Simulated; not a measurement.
# Ga2AsP: tests of the settings, part 2 of 4

The task, for Ga2AsP: relax the cell with several choices of dispersion correction.

DFT PBEsol, scalar-relativistic, plane waves, PAW for the base; runs at other levels say so in their headings and inputs. Earlier steps stand in the parts before. Steps at another level of theory say so in their titles or inputs.

## 4. Relaxation, dispersion correction: D3(BJ)+ATM

Contents of input.yaml:

```yaml
crystal:
  lattice:
    - [1.965109438, 1.134556463, 6.4172648725]
    - [-1.965109438, 1.134556463, 6.4172648725]
    - [0.0, -2.2691129261, 6.4172648725]
  atoms:
    - { symbol: Ga, position: [0.9975557, 0.9975557, 0.9975557] }
    - { symbol: Ga, position: [0.50249104, 0.50249104, 0.50249104] }
    - { symbol: P, position: [0.62501978, 0.62501978, 0.62501978] }
    - { symbol: As, position: [0.12493347, 0.12493347, 0.12493347] }
basis:
  ecutwfc: 420
kpoints:
  mp_grid: { grid: [12, 12, 12] }
hamiltonian:
  xc: pbesol
  dispersion: d3bjatm
scf:
  occupations: { method: gaussian, width: 0.02 }
output:
  forces: true
  stress: true
  eigenvalues: true
relax:
  adjacent_minimum: "off"
  f_tol: 0.01
  max_steps: 60
  cell: { stress_tol: 0.05 }
```

Launch:

```sh
dft run input.yaml --threads 1 --pin off --max-ram 2560MiB --backend cpu --events-out ev --progress --plain --runs-dir out
```

What it wrote:

```text
Warning: RAYON_NUM_THREADS=1 ignored (pool sized by the plan → 1); use --threads N
basis.fft_grid_basis auto: the FFT boxes are laid along the combinations [[1, 0, -1], [0, 1, -1], [0, 0, 1]] of the cell's own vectors, 3.930, 3.930 and 6.807 Å long. The dense box has 27×27×48 points. Along the cell's own vectors, as sized, it would have 48×48×48, 3.16 times as many. Of the 6 symmetry operations that the crystal satisfies within crystal.symmetry.tolerance (time reversal apart; of a slab, those that keep its plane) the dense box along the cell's own vectors carries 6, and the one as laid loses 4 of those. basis.fft_grid_basis: typed keeps the cell's own vectors: state it where this run's energies or levels are differenced outside the engine with another run's, or held beside a run that keeps those vectors.
Engine: dft, x86_64-unknown-linux-gnu
Pseudopotentials: kind: paw
Pseudopotential: Ga, paw, valence charge 13, recommended cutoff 420 eV (normal), Ga.paw
Pseudopotential: P, paw, valence charge 5, recommended cutoff 420 eV (normal), P.paw
Pseudopotential: As, paw, valence charge 15, recommended cutoff 420 eV (normal), As.paw
Functional definition: PBEsol
  exchange = pbesol_x
  correlation = pbesol_c
Crystal: 4 atoms, lattice volume = 85.845 Å³
Basis set: ecut = 420 eV, 1701 PW (Γ), FFT grids on a1−a3, a2−a3, a3, exchange–correlation on 54×54×96 points (8 copies of the dense FFT grid, shifted against one another)
Bands: 28, of which v1, the nominal top of the filled ones, is band 23 counted from 1 (22 counted from 0)
Symmetry: 6 space group operations
Space group: R3m (ITA 160), of the structure as read, at distance tolerance 4.4e-5 Å
k-points: 189 of 1728 (time reversal used)
Non-local potential: Ga, projectors of the file, l = 0: 2, l = 1: 2, l = 2: 3, l = 3: 1
Non-local potential: P, projectors of the file, l = 0: 2, l = 1: 2, l = 2: 2
Non-local potential: As, projectors of the file, l = 0: 2, l = 1: 2, l = 2: 3, l = 3: 1
PAW form: soft (Blöchl's): semilocal exchange-correlation on the pseudo side does not see the compensation charge
PAW frozen core: Ga, regenerated for the run's functional, and the local potential with it (the file was generated under x = pbe(κ = 0.804, μ = 0.2195149727645171), c = pbe(β = 0.06672455060314922))
PAW frozen core: P, regenerated for the run's functional, and the local potential with it (the file was generated under x = pbe(κ = 0.804, μ = 0.2195149727645171), c = pbe(β = 0.06672455060314922))
PAW frozen core: As, regenerated for the run's functional, and the local potential with it (the file was generated under x = pbe(κ = 0.804, μ = 0.2195149727645171), c = pbe(β = 0.06672455060314922))
PAW one-centre angular grid: Ga, 590 points (default); XC on 64 Gauss nodes
PAW one-centre angular grid: P, 110 points (default); XC on 64 Gauss nodes
PAW one-centre angular grid: As, 590 points (default); XC on 64 Gauss nodes
Initial density: superposition of atomic densities (neutral atoms: chi_scale 0, normalization atom), corrected by the library's trained network
Initial wavefunctions: pseudopotential atomic-orbital guess
Functional: x = pbesol(κ = 0.804, μ = 0.12345679012345678), c = pbesol(β = 0.046)
SCF iter   1: F=—  HF=-13041.980168 eV  |F-HF|=—  |Δ(HF+E_count)|=         —  Δρ=4.10e-3  dr2=2.52e-2  ethr=1.77e-3  ⟨swp⟩=6.9  Hψ=23737  notcnv=0
preconditioner: auto → Resta (q_TF=auto, 2.459 Å⁻¹)  ε∞=3.9  [insulator: Δε(μ)=0.938 eV  Ē_g=14.187 eV  σ=0.020 eV  W_gap=1.00  n_scr=22 (ndim 8)  ℏωp=24.0 eV  f_vac=0.043  D(μ)=0.00/eV (n_scr^D=0)  ε∞_Penn≈3.9]
SCF iter   2: F=—  HF=-13041.971343 eV  |F-HF|=—  |Δ(HF+E_count)|=   8.83e-3  Δρ=2.02e-3  dr2=5.13e-3  ethr=5.47e-5  ⟨swp⟩=2.9  Hψ=8972  notcnv=0  defer=189
SCF iter   3: F=—  HF=-13041.970632 eV  |F-HF|=—  |Δ(HF+E_count)|=   7.11e-4  Δρ=7.35e-4  dr2=5.32e-4  ethr=1.12e-5  ⟨swp⟩=2.1  Hψ=9275  notcnv=0  defer=189
SCF iter   4: F=—  HF=-13041.970513 eV  |F-HF|=—  |Δ(HF+E_count)|=   1.19e-4  Δρ=3.25e-4  dr2=1.58e-4  ethr=1.16e-6  ⟨swp⟩=2.0  Hψ=8795  notcnv=0  defer=189
SCF iter   5: F=—  HF=-13041.970540 eV  |F-HF|=—  |Δ(HF+E_count)|=   2.76e-5  Δρ=1.10e-4  dr2=1.49e-5  ethr=3.43e-7  ⟨swp⟩=2.0  Hψ=8505  notcnv=0  defer=189
SCF iter   6: F=—  HF=-13041.970555 eV  |F-HF|=—  |Δ(HF+E_count)|=   1.53e-5  Δρ=2.41e-5  dr2=5.09e-7  ethr=3.24e-8  ⟨swp⟩=3.0  Hψ=10725  notcnv=0  defer=189
SCF iter   7: F=—  HF=-13041.970556 eV  |F-HF|=—  |Δ(HF+E_count)|=   7.67e-7  Δρ=8.12e-6  dr2=5.68e-8  ethr=2.17e-10  ⟨swp⟩=9.9  Hψ=28950  notcnv=0
SCF iter   8: F=-13041.970556 eV  HF=-13041.970556 eV  |F-HF|=7.26e-9  |Δ(HF+E_count)|=   1.84e-8  Δρ=2.33e-6  dr2=2.93e-9  ethr=1.23e-10  ⟨swp⟩=4.8  Hψ=19451  notcnv=0
SCF 1 converged in 8 iterations: F = -13041.970556 eV  dr2 = 2.93e-9
relax step   1: F+E_penalty+E_count = -13041.97055616 eV  Δ(F+E_penalty+E_count) = +0.000e0 eV  max|allowed force component| = 2.529e-2 eV/Å  Δτ_max = 0.0000 Å  P = -2.293 GPa  Ω = 85.845 Å³  (8 SCF iters, dr2 threshold 1.00e-7 eV, accepted)
Crystal: 4 atoms, lattice volume = 83.822 Å³
Initial density: handed on by an earlier stage of this run
Initial wavefunctions: those handed on with the density
iter 1 solved again at ethr=2.86e-6 eV; its pass at ethr=3.10e-3 eV (dr2=1.31e-3 eV) is discarded
SCF iter   1: F=—  HF=-13041.989193 eV  |F-HF|=—  |Δ(HF+E_count)|=         —  Δρ=1.10e-3  dr2=1.33e-3  ethr=2.86e-6  ⟨swp⟩=2.0  Hψ=32754  notcnv=0
preconditioner: auto → Resta (q_TF=auto, 2.469 Å⁻¹)  ε∞=3.9  [insulator: Δε(μ)=1.079 eV  Ē_g=14.297 eV  σ=0.020 eV  W_gap=1.00  n_scr=22 (ndim 8)  ℏωp=24.3 eV  f_vac=0.023  D(μ)=0.00/eV (n_scr^D=0)  ε∞_Penn≈3.9]
SCF iter   2: F=—  HF=-13041.988987 eV  |F-HF|=—  |Δ(HF+E_count)|=   2.06e-4  Δρ=6.29e-4  dr2=4.30e-4  ethr=2.86e-6  ⟨swp⟩=1.6  Hψ=5477  notcnv=0
SCF iter   3: F=—  HF=-13041.988950 eV  |F-HF|=—  |Δ(HF+E_count)|=   3.77e-5  Δρ=1.30e-4  dr2=2.14e-5  ethr=9.35e-7  ⟨swp⟩=2.1  Hψ=6504  notcnv=0
SCF iter   4: F=—  HF=-13041.988955 eV  |F-HF|=—  |Δ(HF+E_count)|=   4.89e-6  Δρ=7.07e-5  dr2=4.06e-6  ethr=4.65e-8  ⟨swp⟩=2.0  Hψ=9662  notcnv=0
SCF iter   5: F=—  HF=-13041.988954 eV  |F-HF|=—  |Δ(HF+E_count)|=   3.14e-7  Δρ=2.82e-5  dr2=5.36e-7  ethr=8.82e-9  ⟨swp⟩=2.0  Hψ=9649  notcnv=0
SCF iter   6: F=-13041.988955 eV  HF=-13041.988955 eV  |F-HF|=5.35e-8  |Δ(HF+E_count)|=   6.89e-7  Δρ=8.81e-6  dr2=6.06e-8  ethr=8.70e-10  ⟨swp⟩=6.9  Hψ=24116  notcnv=0
SCF 2 converged in 6 iterations: F = -13041.988955 eV  dr2 = 6.06e-8
relax step   2: F+E_penalty+E_count = -13041.98895487 eV  Δ(F+E_penalty+E_count) = -1.840e-2 eV  max|allowed force component| = 3.453e-2 eV/Å  Δτ_max = 0.0042 Å  P = -0.503 GPa  Ω = 83.822 Å³  energy of the carried Pulay correction = +4.396e-4 eV  (6 SCF iters, dr2 threshold 4.00e-7 eV, accepted)
Crystal: 4 atoms, lattice volume = 83.269 Å³
Basis set: ecut = 420 eV, 1665 PW (Γ), FFT grids on a1−a3, a2−a3, a3, exchange–correlation on 54×54×96 points (8 copies of the dense FFT grid, shifted against one another)
iter 1 solved again at ethr=3.59e-7 eV; its pass at ethr=3.10e-3 eV (dr2=1.65e-4 eV) is discarded
SCF iter   1: F=—  HF=-13041.990007 eV  |F-HF|=—  |Δ(HF+E_count)|=         —  Δρ=4.20e-4  dr2=1.70e-4  ethr=3.59e-7  ⟨swp⟩=3.0  Hψ=28039  notcnv=0
preconditioner: auto → Resta (q_TF=auto, 2.471 Å⁻¹)  ε∞=3.9  [insulator: Δε(μ)=1.108 eV  Ē_g=14.321 eV  σ=0.020 eV  W_gap=1.00  n_scr=22 (ndim 8)  ℏωp=24.4 eV  f_vac=0.025  D(μ)=0.00/eV (n_scr^D=0)  ε∞_Penn≈3.9]
SCF iter   2: F=—  HF=-13041.989976 eV  |F-HF|=—  |Δ(HF+E_count)|=   3.12e-5  Δρ=2.22e-4  dr2=4.44e-5  ethr=3.59e-7  ⟨swp⟩=2.0  Hψ=5961  notcnv=0
SCF iter   3: F=—  HF=-13041.989971 eV  |F-HF|=—  |Δ(HF+E_count)|=   4.61e-6  Δρ=5.45e-5  dr2=3.69e-6  ethr=9.65e-8  ⟨swp⟩=2.4  Hψ=7547  notcnv=0
SCF iter   4: F=—  HF=-13041.989972 eV  |F-HF|=—  |Δ(HF+E_count)|=   6.83e-7  Δρ=3.13e-5  dr2=6.76e-7  ethr=8.02e-9  ⟨swp⟩=2.0  Hψ=8732  notcnv=0
SCF iter   5: F=-13041.989971 eV  HF=-13041.989971 eV  |F-HF|=6.51e-8  |Δ(HF+E_count)|=   3.83e-7  Δρ=1.07e-5  dr2=7.60e-8  ethr=8.70e-10  ⟨swp⟩=7.0  Hψ=24743  notcnv=0
SCF 3 converged in 5 iterations: F = -13041.989971 eV  dr2 = 7.60e-8
relax step   3: F+E_penalty+E_count = -13041.98997127 eV  Δ(F+E_penalty+E_count) = -1.016e-3 eV  max|allowed force component| = 6.347e-3 eV/Å  Δτ_max = 0.0032 Å  P = +0.030 GPa  Ω = 83.269 Å³  energy of the carried Pulay correction = +5.617e-4 eV  (5 SCF iters, dr2 threshold 4.00e-7 eV, accepted)
Initial wavefunctions: pseudopotential atomic-orbital guess (no wavefunctions were taken with the density)
iter 1 solved again at ethr=5.54e-7 eV; its pass at ethr=3.10e-3 eV (dr2=2.55e-4 eV) is discarded
SCF iter   1: F=—  HF=-13041.989422 eV  |F-HF|=—  |Δ(HF+E_count)|=         —  Δρ=3.34e-5  dr2=2.88e-7  ethr=5.54e-7  ⟨swp⟩=3.1  Hψ=35943  notcnv=0
eigensolver tolerance schedule: the retry pair's looser diagonalisation over-reported the residual by 884.55 of it (diagonalisation noise at 0.19 of the residual, at the tolerance the schedule requests for it); recorded, not acted on — ethr = c·dr2/N_el stays at c = 1.0e-1
preconditioner: auto → Resta (q_TF=auto, 2.471 Å⁻¹)  ε∞=3.9  [insulator: Δε(μ)=1.105 eV  Ē_g=14.321 eV  σ=0.020 eV  W_gap=1.00  n_scr=22 (ndim 8)  ℏωp=24.4 eV  f_vac=0.026  D(μ)=0.00/eV (n_scr^D=0)  ε∞_Penn≈3.9]
SCF iter   2: F=—  HF=-13041.989422 eV  |F-HF|=—  |Δ(HF+E_count)|=   4.48e-7  Δρ=2.73e-5  dr2=2.62e-7  ethr=6.26e-10  ⟨swp⟩=2.8  Hψ=10653  notcnv=0
SCF iter   3: F=—  HF=-13041.989422 eV  |F-HF|=—  |Δ(HF+E_count)|=   8.80e-8  Δρ=6.25e-6  dr2=1.62e-8  ethr=5.69e-10  ⟨swp⟩=2.0  Hψ=8338  notcnv=0
SCF iter   4: F=—  HF=-13041.989422 eV  |F-HF|=—  |Δ(HF+E_count)|=   8.78e-9  Δρ=1.59e-6  dr2=2.29e-9  ethr=3.52e-11  ⟨swp⟩=2.0  Hψ=8790  notcnv=0
SCF iter   5: F=—  HF=-13041.989422 eV  |F-HF|=—  |Δ(HF+E_count)|=   1.62e-9  Δρ=8.02e-7  dr2=6.25e-10  ethr=4.98e-12  ⟨swp⟩=2.0  Hψ=9729  notcnv=0
SCF iter   6: F=—  HF=-13041.989422 eV  |F-HF|=—  |Δ(HF+E_count)|=  8.35e-10  Δρ=2.46e-7  dr2=7.47e-11  ethr=1.36e-12  ⟨swp⟩=2.0  Hψ=9774  notcnv=0
SCF iter   7: F=-13041.989422 eV  HF=-13041.989422 eV  |F-HF|=5.46e-12  |Δ(HF+E_count)|=  6.73e-11  Δρ=8.25e-8  dr2=5.17e-12  ethr=1.00e-12  ⟨swp⟩=5.7  Hψ=22012  notcnv=0
SCF 4 converged in 7 iterations: F = -13041.989422 eV  dr2 = 5.17e-12
relax step   4: F+E_penalty+E_count = -13041.98942209 eV  Δ(F+E_penalty+E_count) = +5.492e-4 eV  max|allowed force component| = 6.460e-3 eV/Å  Δτ_max = 0.0000 Å  P = +0.028 GPa  Ω = 83.269 Å³  stress off target by 3.63e-2 GPa  SCF on the basis re-selected at this cell (its energy is not comparable with the rows above)  (7 SCF iters)
basis re-selected at this cell: Δ(F+E_penalty+E_count) = +5.492e-4 eV, ΔP = -0.002 GPa vs the last step (what re-selecting the basis moved, of the pressure what is left beyond the Pulay correction that the steps carried, after the strain that the cell walked since its last selection, with what the two solves' SCF thresholds leave and, on support functions, any second-order correction that the steps lacked; it is no measure of the basis error at this ecutwfc). This SCF's stress stands 3.63e-2 GPa from its target on what of the cell is left free (relax.cell.stress_tol is 5.00e-2 GPa) and its largest allowed force component is 6.46e-3 eV/Å (relax.f_tol is 1.00e-2 eV/Å): within both
SCF converged after 7 iterations
Free energy (F): -13041.989422 eV
Harris-Foulkes:  -13041.989422 eV  (|F-HF|=5.46e-12)
Internal energy: -13041.989422 eV  (E = F + TS)
E sigma→0 (E₀):  -13041.989422 eV
Fermi energy:    8.572945 eV
--- Per-component energies (eV) ---
  E_band       = -364.144446
  E_kinetic    = 407.068201
  E_local      = -6326.408443  (includes V_loc(G=0)·N_el)
  E_nonlocal   = 217.700427
  E_hartree    = 3096.960801
  E_xc         = -277.770246
  E_vxc        = -257.563383  (∫ρ·V_xc dr)
  E_paw        = -6246.083270  (= ΣΔE_a)
  E_vpaw       = -598.862636  (= ΣTr[D̂ρ^β])
  E_aug_tail   = -0.000204  (compensation charges beyond the density's cutoff)
  E_ewald      = -3915.071406
  E_disp       = -1.123763  (pairwise vdW)
  E_core_change = 2.738480  (= ΣΔE_core)
  E_smearing   = -0.000000  (= −TS)
  E_closure    = 0.000000  (closes the sum)
  Σ components = -13041.989422   (vs F -13041.989422, Δ=0.00e0)
--- Forces (eV/Å), atoms counted from 1 ---
  atom   1  Ga     0.00000000    -0.00000000     0.00645981
  atom   2  Ga     0.00000000     0.00000000    -0.00531884
  atom   3  P     -0.00000000    -0.00000000     0.00255184
  atom   4  As     0.00000000     0.00000000    -0.00369292
  max |Σ_I F_I| component: 1.08e-7 eV/Å
--- Stress (GPa, compression-positive) ---
        0.024509       0.000000       0.000000
        0.000000       0.024509      -0.000000
        0.000000      -0.000000       0.036320
  P = ⅓ Tr σ = 0.0284 GPa (0.284 kbar)
--- Band table (eV; the first three rows and the last of 189) ---
  k-point 0: bands = ["-27.0654", "-27.0621", "-27.0621", "-27.0508", "-27.0508", "-6.9354", "-6.8655", "-6.8655", "-6.7857", "-6.7857", "-6.7602", "-6.7044", "-6.7044", "-6.6245", "-6.6245", "-4.9256", "-2.8906", "1.0781", "6.6607", "6.6607", "7.9030", "8.0204", "8.0204", "9.1253", "9.3303", "11.6218", "11.6218", "11.7246"]
  k-point 1: bands = ["-27.0653", "-27.0622", "-27.0621", "-27.0508", "-27.0507", "-6.9353", "-6.8688", "-6.8630", "-6.7870", "-6.7851", "-6.7596", "-6.7070", "-6.7022", "-6.6260", "-6.6245", "-4.8427", "-2.8354", "1.1338", "6.0375", "6.5553", "7.1087", "7.7534", "7.8087", "9.7156", "10.0134", "11.5186", "11.9095", "11.9819"]
  k-point 2: bands = ["-27.0651", "-27.0622", "-27.0619", "-27.0508", "-27.0505", "-6.9364", "-6.8764", "-6.8564", "-6.7902", "-6.7832", "-6.7607", "-6.7107", "-6.6965", "-6.6299", "-6.6242", "-4.5997", "-2.6786", "1.2770", "4.9547", "5.7708", "6.2993", "7.3343", "7.3380", "10.3331", "10.6842", "11.3891", "12.3687", "12.5934"]
  k-point 188: bands = ["-27.0654", "-27.0621", "-27.0621", "-27.0508", "-27.0508", "-6.9263", "-6.8639", "-6.8639", "-6.7829", "-6.7829", "-6.7778", "-6.7081", "-6.7081", "-6.6252", "-6.6252", "-4.2852", "-4.0125", "3.6727", "3.9676", "6.9049", "6.9049", "7.5442", "7.5442", "9.4935", "10.0045", "12.2965", "12.2965", "12.8389"]
--- Relaxed structure (3 steps of the walk, 3 accepted, 1 SCFs on fresh bases) ---
  F+E_penalty+E_count = -13041.98942209 eV   max|allowed force component| = 6.460e-3 eV/Å   (the final SCF, on the basis selected at the relaxed cell)
  cell:  # Å, volume = 83.2686 Å³
    - [1.944768933595111, 1.1228128673062525, 6.355574549849497]
    - [-1.944768933595111, 1.1228128673062525, 6.355574549849497]
    - [-5.0564600403877995e-34, -2.245625734662024, 6.355574549840749]
  atoms:
    - { symbol: Ga, position: [0.9974399510839641, 0.9974399510839641, 0.9974399510839642] }
    - { symbol: Ga, position: [0.5026386761721732, 0.5026386761721732, 0.5026386761721732] }
    - { symbol: P, position: [0.625186241244811, 0.625186241244811, 0.6251862412448111] }
    - { symbol: As, position: [0.12473512149905164, 0.12473512149905164, 0.12473512149905167] }
```

Run time: 2.7 min. Hardware: 1 thread of Intel Xeon Platinum 8375C at 2.90GHz (Ice Lake), shared host; peak memory 0.69 GiB.

Step by step:

| step | E - E(step 1) (eV/cell) | largest force component (eV/Å) | pressure (GPa) | volume (Å³) |
| --- | --- | --- | --- | --- |
| 1 | 0.0000 | 0.0253 | -2.29 | 85.84 |
| 2 | -0.0184 | 0.0345 | -0.50 | 83.82 |
| 3 | -0.0194 | 0.0063 | 0.03 | 83.27 |
| 4 | -0.0189 | 0.0065 | 0.03 | 83.27 |

Step 1 is the start. Step 4 repeats the geometry before it on a plane-wave basis chosen anew for that cell, so its energy need not be comparable with the rows above.

Lengths and angles in the start's conventional setting:

|  | before | after | change |
| --- | --- | --- | --- |
| a (Å) | 3.930 | 3.890 | -1.0 % |
| b (Å) | 3.930 | 3.890 | -1.0 % |
| c (Å) | 19.252 | 19.067 | -1.0 % |
| volume (Å³/atom) | 21.46 | 20.82 | -3.0 % |
| shortest distance (Å) | 2.359 | 2.337 | -0.9 % |
| space group (0.01 Å) | R3m | R3m | same |

The run keeps the 6 symmetry operations of the start, so it could not have lowered the symmetry.

Result: -3260.4974 eV/atom at zero smearing, volume 20.82 Å³/atom and a gap of 1.10 eV on the mesh.

(Part 2 of 4 ends here.)
